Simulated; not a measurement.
# TiCo2: tests of the settings, part 2 of 3

This session on TiCo2 sets out to test the ratio of density to wavefunction cutoff.

DFT PBEsol, scalar-relativistic, plane waves, PAW. Earlier steps stand in the parts before.

### Step 4. Ratio of density to wavefunction cutoff set to 3

Contents of input.yaml:

```yaml
crystal:
  lattice:
    - [0.0, 3.352, 3.352]
    - [3.352, 0.0, 3.352]
    - [3.352, 3.352, 0.0]
  atoms:
    - { symbol: Ti, position: [0.5, 0.5, 0.5], spin: -0.31 }
    - { symbol: Ti, position: [0.75, 0.75, 0.75], spin: -0.31 }
    - { symbol: Co, position: [0.125, 0.125, 0.125], spin: 0.82 }
    - { symbol: Co, position: [0.625, 0.125, 0.125], spin: 0.82 }
    - { symbol: Co, position: [0.125, 0.125, 0.625], spin: 0.82 }
    - { symbol: Co, position: [0.125, 0.625, 0.125], spin: 0.82 }
basis:
  ecutwfc: 420
  ecutrho_ratio: 3
kpoints:
  mp_grid: { grid: [10, 10, 10] }
hamiltonian:
  xc: pbesol
scf:
  occupations: { method: gaussian, width: 0.1 }
output:
  forces: true
  stress: true
  eigenvalues: true
  populations: true
magnetization:
  spin_polarized: true
```

On the command line:

```
$ dft run input.yaml --threads 1 --pin off --max-ram 2560MiB --backend cpu --events-out ev --progress --plain --runs-dir out
```

Standard output:

```text
Warning: basis.ecutrho_ratio = 3 (ecutrho = 1260 eV) is below the records' recommended 1680 eV
settings of this run that can trade accuracy for cost: basis.ecutrho_ratio < 4. Do not mix this run's numbers with those of runs without the same settings; the input reference describes each key
Warning: RAYON_NUM_THREADS=1 ignored (pool sized by the plan → 1); use --threads N
Engine: dft, x86_64-unknown-linux-gnu
Pseudopotentials: kind: paw
Pseudopotential: Ti, paw, valence charge 12, recommended cutoff 420 eV (normal), Ti.paw
Pseudopotential: Co, paw, valence charge 17, recommended cutoff 420 eV (normal), Co.paw
Functional definition: PBEsol
  exchange = pbesol_x
  correlation = pbesol_c
Crystal: 6 atoms, lattice volume = 75.326 Å³
Basis set: ecut = 420 eV, 1459 PW (Γ), exchange–correlation on 60×60×60 points (8 copies of the dense FFT grid, shifted against one another)
Bands: 58, of which v1, the nominal top of the filled ones, is band 46 counted from 1 (45 counted from 0)
Symmetry: 48 space group operations
Space group: Fd-3m (ITA 227), of the structure as read, at distance tolerance 4.2e-5 Å
Magnetic group: BNS 227.128 (UNI 1630), of the structure as read, at distance tolerance 4.2e-5 Å
k-points: 47 of 1000
Non-local potential: Ti, projectors of the file, l = 0: 3, l = 1: 2, l = 2: 3, l = 3: 1
Non-local potential: Co, projectors of the file, l = 0: 3, l = 1: 2, l = 2: 3, l = 3: 1
PAW form: soft (Blöchl's): semilocal exchange-correlation on the pseudo side does not see the compensation charge
PAW frozen core: Ti, regenerated for the run's functional, and the local potential with it (the file was generated under x = pbe(κ = 0.804, μ = 0.2195149727645171), c = pbe(β = 0.06672455060314922))
PAW frozen core: Co, regenerated for the run's functional, and the local potential with it (the file was generated under x = pbe(κ = 0.804, μ = 0.2195149727645171), c = pbe(β = 0.06672455060314922))
PAW one-centre angular grid: Ti, 590 points (default); XC on 64 Gauss nodes
PAW one-centre angular grid: Co, 590 points (default); XC on 64 Gauss nodes
Initial density: superposition of atomic densities (chi_scale 0.1, normalization cell)
Starting moments: Σ|m| = 3.9 μB on 6 of 6 sites
Initial wavefunctions: pseudopotential atomic-orbital guess
Functional: x = pbesol(κ = 0.804, μ = 0.12345679012345678), c = pbesol(β = 0.046)
SCF iter   1: F=—  HF=-25322.750699 eV  |F-HF|=—  |Δ(HF+E_count)|=         —  Δρ=9.66e-2 (↑3.71e-2 ↓9.66e-2)  dr2=8.14e0  dr2_m=8.99e-1  M=3.733 μB ∫|m|=4.584 μB  β_m=0.30  ethr=3.10e-3  ⟨swp⟩=3.7  Hψ=15529  notcnv=0
Mixer restart at iter 1: flushing history
preconditioner: auto → Kerker (q_TF=auto, 2.821 Å⁻¹)  [metal: Δε(μ)=0.016 eV  Ē_g=4.670 eV  σ=0.100 eV  W_gap=0.09  n_scr=26 (ndim 8)  ℏωp=28.4 eV  f_vac=0.000  D(μ)=5.73/eV (n_scr^D=58)]
spin=Collinear: Kerker preconditioning applied to the charge; magnetization (m = ρ↑ − ρ↓) channel mixes plain (no charge-response kernel on spin).
SCF iter   2: F=—  HF=-25319.177526 eV  |F-HF|=—  |Δ(HF+E_count)|=    3.57e0  Δρ=3.34e-2 (↑2.68e-2 ↓3.34e-2)  dr2=3.10e0  dr2_m=2.27e-1  M=3.278 μB ∫|m|=4.334 μB  β_m=0.36  ethr=3.10e-3  ⟨swp⟩=2.0  Hψ=8938  notcnv=0  defer=416
SCF iter   3: F=—  HF=-25320.053166 eV  |F-HF|=—  |Δ(HF+E_count)|=   8.76e-1  Δρ=1.89e-2 (↑1.89e-2 ↓1.79e-2)  dr2=2.11e0  dr2_m=2.27e-2  M=2.971 μB ∫|m|=4.146 μB  β_m=0.64  ethr=3.10e-3  ⟨swp⟩=2.0  Hψ=6228  notcnv=0  defer=418
SCF iter   4: F=—  HF=-25321.591781 eV  |F-HF|=—  |Δ(HF+E_count)|=    1.54e0  Δρ=2.66e-2 (↑7.41e-3 ↓2.66e-2)  dr2=1.00e0  dr2_m=9.36e-2  M=2.283 μB ∫|m|=3.710 μB  β_m=0.82  ethr=2.29e-3  ⟨swp⟩=2.8  Hψ=8303  notcnv=0  defer=407
SCF iter   5: F=—  HF=-25321.663366 eV  |F-HF|=—  |Δ(HF+E_count)|=   7.16e-2  Δρ=1.12e-2 (↑8.24e-3 ↓1.12e-2)  dr2=1.79e-1  dr2_m=1.76e-3  M=2.125 μB ∫|m|=3.624 μB  β_m=0.91  ethr=1.09e-3  ⟨swp⟩=2.7  Hψ=8665  notcnv=0  defer=321
SCF iter   6: F=—  HF=-25321.679969 eV  |F-HF|=—  |Δ(HF+E_count)|=   1.66e-2  Δρ=4.34e-3 (↑2.90e-3 ↓4.34e-3)  dr2=2.44e-2  dr2_m=4.49e-4  M=2.157 μB ∫|m|=3.700 μB  β_m=0.95  ethr=1.94e-4  ⟨swp⟩=2.0  Hψ=7743  notcnv=0  defer=318
SCF iter   7: F=—  HF=-25321.678824 eV  |F-HF|=—  |Δ(HF+E_count)|=   1.15e-3  Δρ=9.33e-4 (↑9.33e-4 ↓5.16e-4)  dr2=5.90e-4  dr2_m=1.93e-4  M=2.155 μB ∫|m|=3.742 μB  β_m=0.98  ethr=2.65e-5  ⟨swp⟩=2.0  Hψ=8029  notcnv=0  defer=318
SCF iter   8: F=—  HF=-25321.678755 eV  |F-HF|=—  |Δ(HF+E_count)|=   6.87e-5  Δρ=7.63e-4 (↑1.35e-4 ↓7.63e-4)  dr2=2.94e-4  dr2_m=9.35e-5  M=2.159 μB ∫|m|=3.766 μB  β_m=0.99  ethr=6.42e-7  ⟨swp⟩=2.0  Hψ=7992  notcnv=0  defer=318
SCF iter   9: F=—  HF=-25321.678827 eV  |F-HF|=—  |Δ(HF+E_count)|=   7.23e-5  Δρ=7.95e-4 (↑9.46e-5 ↓7.95e-4)  dr2=3.72e-4  dr2_m=1.15e-4  M=2.166 μB ∫|m|=3.785 μB  β_m=0.99  ethr=3.20e-7  ⟨swp⟩=1.0  Hψ=5453  notcnv=0  defer=318
SCF iter  10: F=—  HF=-25321.678813 eV  |F-HF|=—  |Δ(HF+E_count)|=   1.41e-5  Δρ=2.69e-4 (↑4.64e-5 ↓2.69e-4)  dr2=6.38e-5  dr2_m=1.17e-5  M=2.170 μB ∫|m|=3.799 μB  β_m=1.00  ethr=3.20e-7  ⟨swp⟩=1.5  Hψ=6426  notcnv=0  defer=318
SCF iter  11: F=—  HF=-25321.678811 eV  |F-HF|=—  |Δ(HF+E_count)|=   1.69e-6  Δρ=4.76e-5 (↑4.76e-5 ↓1.21e-5)  dr2=2.26e-6  dr2_m=2.24e-7  M=2.172 μB ∫|m|=3.804 μB  β_m=1.00  ethr=6.94e-8  ⟨swp⟩=2.1  Hψ=7348  notcnv=0  defer=318
SCF iter  12: F=—  HF=-25321.678811 eV  |F-HF|=—  |Δ(HF+E_count)|=   1.64e-7  Δρ=6.31e-6 (↑6.31e-6 ↓4.97e-6)  dr2=7.17e-9  dr2_m=2.05e-8  M=2.173 μB ∫|m|=3.806 μB  β_m=1.00  ethr=2.46e-9  ⟨swp⟩=1.9  Hψ=6566  notcnv=0  defer=318
SCF iter  13: F=—  HF=-25321.678811 eV  |F-HF|=—  |Δ(HF+E_count)|=   3.18e-9  Δρ=1.00e-6 (↑1.00e-6 ↓4.90e-7)  dr2=1.25e-9  dr2_m=7.14e-11  M=2.173 μB ∫|m|=3.806 μB  β_m=0.99  ethr=7.80e-12  ⟨swp⟩=2.0  Hψ=8904  notcnv=0  defer=318
SCF iter  14: F=-25321.678811 eV  HF=-25321.678811 eV  |F-HF|=3.67e-10  |Δ(HF+E_count)|=  6.18e-11  Δρ=4.32e-7 (↑4.32e-7 ↓3.33e-7)  dr2=3.92e-10  dr2_m=2.37e-12  M=2.173 μB ∫|m|=3.806 μB  ethr=1.36e-12  ⟨swp⟩=7.1  Hψ=15274  notcnv=0
SCF 1 converged in 14 iterations: F = -25321.678811 eV  dr2 = 3.92e-10
SCF converged after 14 iterations
Magnetization: 2.1727 μB (47.0864 up, 44.9136 down)
Absolute magnetization: 3.8058 μB (∫|ρ↑−ρ↓|, with the PAW one-centre terms)
Spin contamination: 0.2583 ħ² per cell (⟨S²⟩ above its minimum at these occupations)
Per-site moments (μB) at R_I (Å): [(-0.2843792396034936, 1.1464742744061027), (-0.2843792396034936, 1.1464742744061027), (0.7435320470510317, 0.9777165463466391), (0.7435320470510315, 0.9777165463466391), (0.7435320470510313, 0.9777165463466391), (0.7435320470510317, 0.9777165463466391)]
Free energy (F): -25321.678811 eV
Harris-Foulkes:  -25321.678811 eV  (|F-HF|=3.67e-10)
Internal energy: -25321.636086 eV  (E = F + TS)
E sigma→0 (E₀):  -25321.657449 eV
Entropy (-TS):   -0.042726 eV (-7.121 meV/atom)
Fermi energy:    16.864248 eV
--- Per-component energies (eV) ---
  E_band       = -1330.590999
  E_kinetic    = 2366.411042
  E_local      = -14360.410355  (includes V_loc(G=0)·N_el)
  E_nonlocal   = 1828.498315
  E_hartree    = 6090.636851
  E_xc         = -827.787148
  E_vxc        = -1065.555981  (∫ρ·V_xc dr)
  E_paw        = -7969.128462  (= ΣΔE_a)
  E_vpaw       = -2280.809229  (= ΣTr[D̂ρ^β])
  E_aug_tail   = -0.000695  (compensation charges beyond the density's cutoff)
  E_ewald      = -12450.888079
  E_core_change = 1.032446  (= ΣΔE_core)
  E_smearing   = -0.042726  (= −TS)
  E_closure    = -0.000000  (closes the sum)
  Σ components = -25321.678811   (vs F -25321.678811, Δ=0.00e0)
--- Forces (eV/Å), atoms counted from 1 ---
  atom   1  Ti    -0.00000000    -0.00000000     0.00000000
  atom   2  Ti    -0.00000000    -0.00000000     0.00000000
  atom   3  Co     0.00000000    -0.00000000    -0.00000000
  atom   4  Co    -0.00000000    -0.00000000     0.00000000
  atom   5  Co    -0.00000000    -0.00000000     0.00000000
  atom   6  Co    -0.00000000    -0.00000000     0.00000000
  max |Σ_I F_I| component: 2.78e-17 eV/Å
--- Stress (GPa, compression-positive) ---
      -11.652982       0.000000       0.000000
        0.000000     -11.652982      -0.000000
       -0.000000       0.000000     -11.652982
  P = ⅓ Tr σ = -11.6530 GPa (-116.530 kbar)
--- Band table (eV; the first three rows and the last of 94) ---
  k-point 0 ↑: bands = ["-78.3269", "-78.2588", "-78.2588", "-78.2588", "-42.0637", "-41.7968", "-41.7968", "-41.7968", "-41.7001", "-41.7001", "-41.5581", "-41.5581", "-41.5581", "-41.5460", "-41.5460", "-41.5460", "-39.9053", "-39.8218", "-16.3040", "-16.3040", "-16.3040", "-16.1181", "-16.1181", "-16.1181", "8.7391", "11.9417", "12.7265", "12.7265", "12.7265", "13.5149", "13.5149", "13.5149", "13.8013", "13.8013", "15.6877", "15.6877", "15.7269", "15.7269", "15.7269", "15.8189", "15.8189", "15.8582", "15.8582", "15.8582", "16.2135", "16.2135", "16.2135", "17.2135", "17.2135", "17.2135", "17.7852", "17.7852", "17.7852", "18.0505", "19.4434", "19.4434", "22.3897", "22.3897"]
  k-point 1 ↑: bands = ["-78.3256", "-78.2601", "-78.2588", "-78.2588", "-42.0566", "-41.7959", "-41.7938", "-41.7938", "-41.6985", "-41.6985", "-41.5666", "-41.5599", "-41.5599", "-41.5489", "-41.5489", "-41.5460", "-39.9035", "-39.8234", "-16.3060", "-16.3060", "-16.3033", "-16.1194", "-16.1161", "-16.1161", "8.8511", "11.9873", "12.7405", "12.7521", "12.7521", "13.4601", "13.5461", "13.5461", "13.8236", "13.8236", "15.4658", "15.4658", "15.5728", "15.6298", "15.6298", "15.8086", "15.8086", "15.8536", "15.9992", "15.9992", "16.1732", "16.3153", "16.3153", "17.2135", "17.2283", "17.2717", "17.2717", "17.7599", "17.7599", "18.5706", "19.4180", "19.4180", "21.7950", "22.3161"]
  k-point 2 ↑: bands = ["-78.3221", "-78.2636", "-78.2589", "-78.2589", "-42.0371", "-41.7928", "-41.7856", "-41.7856", "-41.6932", "-41.6932", "-41.5906", "-41.5698", "-41.5698", "-41.5526", "-41.5526", "-41.5460", "-39.8985", "-39.8277", "-16.3109", "-16.3109", "-16.3021", "-16.1221", "-16.1111", "-16.1111", "9.1784", "12.0979", "12.7827", "12.8231", "12.8231", "13.3097", "13.6354", "13.6354", "13.8928", "13.8928", "15.1890", "15.2309", "15.2309", "15.2923", "15.2923", "15.8222", "15.8222", "15.8415", "15.8554", "16.0728", "16.0728", "16.5982", "16.5982", "16.7912", "17.2134", "17.3305", "17.3305", "17.7465", "17.7465", "19.1361", "19.3654", "19.3654", "20.7985", "22.0537"]
  k-point 46 ↓: bands = ["-77.4099", "-77.4099", "-77.3752", "-77.3752", "-40.9964", "-40.9964", "-40.8660", "-40.8660", "-40.8123", "-40.8123", "-40.7984", "-40.7984", "-40.7380", "-40.7380", "-40.7091", "-40.7091", "-40.1094", "-40.1094", "-16.5997", "-16.5997", "-16.4663", "-16.4663", "-16.3322", "-16.3322", "11.9392", "11.9392", "12.9720", "12.9720", "14.0290", "14.0290", "14.1671", "14.1671", "14.4271", "14.4271", "14.7461", "14.7461", "15.1302", "15.1302", "15.3183", "15.3183", "15.6276", "15.6276", "16.2417", "16.2417", "16.9911", "16.9911", "17.3266", "17.3266", "17.7320", "17.7320", "18.1228", "18.1228", "18.9082", "18.9082", "18.9887", "18.9887", "19.1747", "19.1747"]
--- Löwdin populations: 6 sites ---
  site symbol       q [e]    m [muB]
     0     Ti     11.7696    -0.3500
     1     Ti     11.7696    -0.3500
     2     Co     16.8324     0.7437
     3     Co     16.8324     0.7437
     4     Co     16.8324     0.7437
     5     Co     16.8324     0.7437
  spilling = 0.012297 (of n_electrons = 92.000000)
settings of this run that can trade accuracy for cost: basis.ecutrho_ratio < 4. Do not mix this run's numbers with those of runs without the same settings; the input reference describes each key
```

Run time: 53 s. Hardware: 1 thread of Intel Xeon Platinum 8375C at 2.90GHz (Ice Lake), shared host; peak memory 0.68 GiB.

This run gives -4220.2762 eV/atom at zero smearing, pressure -11.65 GPa and no gap on the mesh. Site moments in spheres: Ti -0.28 (×2), Co +0.74 (×4) μB; cell moment 2.17 μB. The log warns that the cutoff lies under the recommended one.

[end of part 2 of 3]
